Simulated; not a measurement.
**MgV3CrS8: from the listed structure to its properties**

Aim: for MgV3CrS8, relax cell and atoms, see whether it has a gap, which orbitals make up the states near it and how charge is shared and compare with the cell as listed.

Program: an electronic-structure code. Level of theory: DFT PBE, scalar-relativistic, plane waves, PAW. These are calculated values, not measurements.

### 1 The structure to begin with

Symmetry: Cm, No. 8, monoclinic system. Conventional cell: a = 12.063 Å, b = 6.958 Å, c = 7.077 Å, α = 90.00°, β = 124.68°, γ = 90.00°. Mg (site symmetry m) is surrounded by 4 S at 2.39 to 2.40 Å. V (site symmetry m) has 6 S at 2.33 to 2.51 Å as nearest neighbours. V (site symmetry 1) is surrounded by 6 S at 2.32 to 2.51 Å. Cr (site symmetry m) is surrounded by 6 S at 2.41 to 2.42 Å. Around S (site symmetry m) lie 2 V at 2.33 Å and 1 Cr at 2.41 Å. S (site symmetry 1) is surrounded by 1 Mg at 2.40 Å and 1 Cr at 2.42 Å and 2 V at 2.50 Å. Around S (site symmetry m) lie 1 Mg at 2.39 Å and 3 V at 2.51 Å. S (site symmetry m) has 3 V at 2.34 Å as nearest neighbours. Only part of the 10 independent sites is listed.

Cell or atoms stand a little off a more symmetric structure (R3m at a tolerance of 0.3 Å), so results at this geometry aren't those of that ideal crystal.

As a file:

```cif
data_structure
_symmetry_space_group_name_H-M 'P 1'
_symmetry_Int_Tables_number 1
_cell_length_a 6.9628
_cell_length_b 6.9628
_cell_length_c 7.0771
_cell_angle_alpha 119.529
_cell_angle_beta 119.529
_cell_angle_gamma 59.951
_cell_volume 244.23
loop_
_atom_site_label
_atom_site_type_symbol
_atom_site_fract_x
_atom_site_fract_y
_atom_site_fract_z
_atom_site_occupancy
Mg1 Mg 0.12914 0.12914 0.88610 1
V1 V 0.51674 0.51674 0.48964 1
V2 V 0.51707 0.95635 0.48938 1
V3 V 0.95635 0.51707 0.48938 1
Cr1 Cr 0.50506 0.50506 0.01359 1
S1 S 0.74786 0.74786 0.25295 1
S2 S 0.26313 0.70749 0.73251 1
S3 S 0.26605 0.26605 0.29741 1
S4 S 0.70749 0.26313 0.73251 1
S5 S 0.75144 0.75144 0.75308 1
S6 S 0.25880 0.74739 0.25280 1
S7 S 0.26286 0.26286 0.73268 1
S8 S 0.74739 0.25880 0.25280 1
```

The structure comes from the Materials Project (structure only).

### 2 A first look at the start

The input, input.yaml:

```yaml
crystal:
  lattice:
    - [6.031473936, -3.4788448986, 0.0]
    - [6.031473936, 3.4788448986, 0.0]
    - [-4.0266298859, 0.0, 5.8199332922]
  atoms:
    - { symbol: Mg, position: [0.129137, 0.129137, 0.886102] }
    - { symbol: V, position: [0.5167385, 0.5167385, 0.489642], spin: 2.0 }
    - { symbol: V, position: [0.517072, 0.956355, 0.489377], spin: 2.0 }
    - { symbol: V, position: [0.956355, 0.517072, 0.489377], spin: 2.0 }
    - { symbol: Cr, position: [0.505059, 0.505059, 0.013595], spin: 3.0 }
    - { symbol: S, position: [0.74786, 0.74786, 0.252947] }
    - { symbol: S, position: [0.263127, 0.707494, 0.732506] }
    - { symbol: S, position: [0.266046, 0.266046, 0.297407] }
    - { symbol: S, position: [0.707494, 0.263127, 0.732506] }
    - { symbol: S, position: [0.751442, 0.751442, 0.753084] }
    - { symbol: S, position: [0.258799, 0.747394, 0.2528] }
    - { symbol: S, position: [0.2628645, 0.2628645, 0.732676] }
    - { symbol: S, position: [0.747394, 0.258799, 0.2528] }
basis:
  ecutwfc: 420
kpoints:
  mp_grid: { grid: [4, 4, 4] }
hamiltonian:
  xc: pbe
scf:
  occupations: { method: gaussian, width: 0.1 }
  lower_state_search: "off"
output:
  forces: true
  stress: true
  eigenvalues: true
  populations: true
magnetization:
  spin_polarized: true
```

Started as:

```sh
> dft run input.yaml --threads 4 --pin off --max-ram 9216MiB --backend cpu --events-out ev --progress --plain --runs-dir out
```

What it wrote:

```text
[... 57 lines left out ...]
SCF 1 converged in 21 iterations: F = -21267.167262 eV  dr2 = 7.92e-9
SCF converged after 21 iterations
Magnetization: 6.9714 μB (58.9857 up, 52.0143 down)
Absolute magnetization: 8.4865 μB (∫|ρ↑−ρ↓|, with the PAW one-centre terms)
Spin contamination: 0.2375 ħ² per cell (⟨S²⟩ above its minimum at these occupations)
Per-site moments (μB) at R_I (Å): [(0.006339917408660265, 0.9874310214002213), (1.246235513994694, 0.9596132168419554), (1.2371915435012792, 0.9590314903545433), (1.2371915435012808, 0.9590314903545433), (2.586132716911549, 0.9935290391786843), (-0.0689833548685204, 0.9593806237856272), (-0.0675082966717989, 0.9918883819216912), (-0.049307893641071236, 0.9874310214002213), (-0.06750829667179895, 0.9918883819216912), (-0.0394064925997518, 0.9649893800655759), (-0.06932488489052349, 0.9590314903545433), (-0.06746333103454079, 0.991237142104498), (-0.06932488489052376, 0.9590314903545433)]
Free energy (F): -21267.167262 eV
Harris-Foulkes:  -21267.167262 eV  (|F-HF|=3.43e-9)
Internal energy: -21267.134960 eV  (E = F + TS)
E sigma→0 (E₀):  -21267.151111 eV
Entropy (-TS):   -0.032303 eV (-2.485 meV/atom)
Fermi energy:    7.877837 eV
--- Per-component energies (eV) ---
  E_band       = -1371.394702
  E_kinetic    = 2276.520881
  E_local      = -9959.454208  (includes V_loc(G=0)·N_el)
  E_nonlocal   = 265.965902
  E_hartree    = 4176.659483
  E_xc         = -1335.781352
  E_vxc        = -1409.464653  (∫ρ·V_xc dr)
  E_paw        = -9628.080325  (= ΣΔE_a)
  E_vpaw       = -898.281266  (= ΣTr[D̂ρ^β])
  E_aug_tail   = 0.001172  (compensation charges beyond the density's cutoff)
  E_ewald      = -7062.966513
  E_smearing   = -0.032303  (= −TS)
  E_closure    = -0.000000  (closes the sum)
  Σ components = -21267.167262   (vs F -21267.167262, Δ=0.00e0)
--- Forces (eV/Å), atoms counted from 1 ---
  atom   1  Mg    -0.00705336    -0.00000000     0.06761296
  atom   2  V      0.03190847     0.00000000     0.03538813
  atom   3  V     -0.01203589     0.00255719     0.02453652
  atom   4  V     -0.01203589    -0.00255719     0.02453652
  atom   5  Cr     0.00035482     0.00000000    -0.08853871
  atom   6  S     -0.04452346     0.00000000     0.02994941
  atom   7  S      0.01933173     0.05770900     0.01550250
  atom   8  S     -0.00623892     0.00000000     0.01232018
  atom   9  S      0.01933173    -0.05770900     0.01550250
  atom  10  S     -0.00202569    -0.00000000    -0.18601942
  atom  11  S      0.01822177    -0.01618225     0.02272487
  atom  12  S     -0.02346826     0.00000000     0.00374740
  atom  13  S      0.01822177     0.01618225     0.02272487
  max |Σ_I F_I| component: 1.23e-5 eV/Å
--- Stress (GPa, compression-positive) ---
       -0.306936       0.000000      -0.008161
        0.000000      -0.187929      -0.000000
       -0.008160      -0.000000      -0.604367
  P = ⅓ Tr σ = -0.3664 GPa (-3.664 kbar)
--- Band table (eV; the first three rows and the last of 48) ---
  k-point 0 ↑: bands = ["-67.2723", "-65.0469", "-57.4586", "-57.4506", "-57.4440", "-36.4096", "-36.3884", "-36.3881", "-34.0332", "-34.0330", "-34.0223", "-31.3510", "-31.3258", "-31.3216", "-31.2746", "-31.2728", "-31.2663", "-31.2598", "-31.2445", "-31.2418", "-6.1810", "-4.7058", "-4.6517", "-4.4921", "-4.4852", "-4.2508", "-4.2504", "-4.1700", "1.7351", "2.0802", "2.1828", "2.1850", "2.9249", "3.2252", "3.2255", "4.3078", "4.3103", "4.7982", "4.8048", "4.8523", "4.8534", "5.1039", "5.1150", "5.2780", "5.3598", "5.3665", "5.8608", "5.8652", "5.9489", "6.3409", "6.3420", "6.6090", "6.9946", "7.0657", "7.0736", "7.1207", "7.2748", "7.2805", "7.7536", "7.7659", "8.1640", "8.2628", "8.6508", "8.6588", "10.1416", "10.1469", "10.4597", "10.4641", "10.6458", "10.7425", "10.7502", "10.7571", "12.0982"]
  k-point 1 ↑: bands = ["-67.2723", "-65.0469", "-57.4586", "-57.4506", "-57.4440", "-36.4096", "-36.3884", "-36.3881", "-34.0332", "-34.0330", "-34.0223", "-31.3510", "-31.3258", "-31.3216", "-31.2746", "-31.2728", "-31.2663", "-31.2598", "-31.2445", "-31.2418", "-6.0310", "-4.9279", "-4.6676", "-4.5078", "-4.5014", "-4.2422", "-4.2420", "-4.1970", "1.9872", "2.3984", "2.4008", "2.5949", "3.0162", "3.2569", "3.2572", "4.1829", "4.1840", "4.5369", "4.6958", "4.7004", "4.7779", "4.8112", "4.9824", "4.9901", "5.2448", "5.2518", "5.7794", "5.7867", "6.0834", "6.1196", "6.6000", "6.6020", "6.7232", "7.0207", "7.0272", "7.1909", "7.1948", "7.3035", "7.9208", "7.9317", "8.2691", "8.2879", "8.6956", "8.7031", "9.6277", "9.6355", "10.3982", "10.4022", "10.4113", "10.4245", "10.6034", "10.6082", "12.5180"]
  k-point 2 ↑: bands = ["-67.2723", "-65.0469", "-57.4586", "-57.4506", "-57.4440", "-36.4095", "-36.3884", "-36.3881", "-34.0332", "-34.0330", "-34.0223", "-31.3510", "-31.3258", "-31.3216", "-31.2746", "-31.2729", "-31.2664", "-31.2598", "-31.2445", "-31.2418", "-5.7733", "-5.2745", "-4.6612", "-4.5224", "-4.5164", "-4.2350", "-4.2345", "-4.2228", "2.4021", "2.7263", "2.7288", "2.9408", "3.2513", "3.2517", "3.5073", "3.9772", "3.9788", "4.0685", "4.4207", "4.4294", "4.4314", "4.7142", "4.8706", "4.8812", "5.1713", "5.2809", "5.2849", "5.9002", "5.9099", "6.2090", "6.6761", "6.6823", "6.7773", "6.9721", "6.9743", "7.1282", "7.1320", "7.3901", "8.0958", "8.1052", "8.3196", "8.3501", "8.7279", "8.7348", "9.2517", "9.2605", "10.1566", "10.2058", "10.2929", "10.2961", "10.4630", "10.4662", "12.9438"]
  k-point 23 ↓: bands = ["-67.2686", "-62.1858", "-56.0657", "-56.0582", "-56.0428", "-34.0292", "-34.0290", "-34.0175", "-33.6271", "-33.5608", "-33.5600", "-30.0078", "-29.9935", "-29.9619", "-29.9551", "-29.8784", "-29.8746", "-29.8368", "-29.8175", "-29.8065", "-5.7453", "-5.2837", "-4.6976", "-4.6214", "-4.5730", "-4.3887", "-4.3095", "-4.2281", "2.6348", "2.9132", "3.0332", "3.2579", "3.3770", "3.4273", "3.8617", "4.2392", "4.2916", "4.3803", "4.6467", "4.6980", "4.8053", "4.9343", "5.0547", "5.1708", "5.2686", "5.3873", "5.4719", "6.1317", "6.2332", "6.2678", "6.8502", "6.9162", "8.3558", "8.4036", "8.4590", "8.8925", "9.0054", "9.0658", "9.5995", "9.6750", "9.7486", "9.8909", "10.0767", "10.0834", "10.1380", "10.2625", "10.7697", "10.8463", "10.8773", "10.8799", "11.2966", "11.4255", "13.1607"]
--- Löwdin populations: 13 sites ---
  site symbol       q [e]    m [muB]
     0     Mg      8.5689     0.0120
     1      V     12.2154     1.5858
     2      V     12.2153     1.5748
     3      V     12.2153     1.5748
     4     Cr     13.3148     2.9250
     5      S      6.3234    -0.1152
     6      S      6.5985    -0.1065
     7      S      6.6291    -0.0816
     8      S      6.5985    -0.1065
     9      S      6.3092    -0.0778
    10      S      6.3243    -0.1158
    11      S      6.6000    -0.1062
    12      S      6.3243    -0.1158
  spilling = 0.006872 (of n_electrons = 111.000000)
```

It took 41 s on 4 threads of Arm Neoverse V2, shared host; peak memory 1.1 GiB.

Site by site:

```
atom  moment in the atom's sphere (μB)  Löwdin electrons
 Mg1                              0.01              8.57
  V2                              1.25             12.22
  V3                              1.24             12.22
  V4                              1.24             12.22
 Cr5                              2.59             13.31
  S6                             -0.07              6.32
  S7                             -0.07              6.60
  S8                             -0.05              6.63
  S9                             -0.07              6.60
 S10                             -0.04              6.31
 S11                             -0.07              6.32
 S12                             -0.07              6.60
 S13                             -0.07              6.32
```

The Löwdin counts miss 0.76 of the 111 electrons, which the atomic orbitals do not span, so they are no charges.

From the probe: pressure -0.4 GPa, largest force 0.19 eV/Å, gap on this mesh none (metal). The gap decides the next run's mesh: 6×6×6 points.

(Continued in part 2 of 4.)
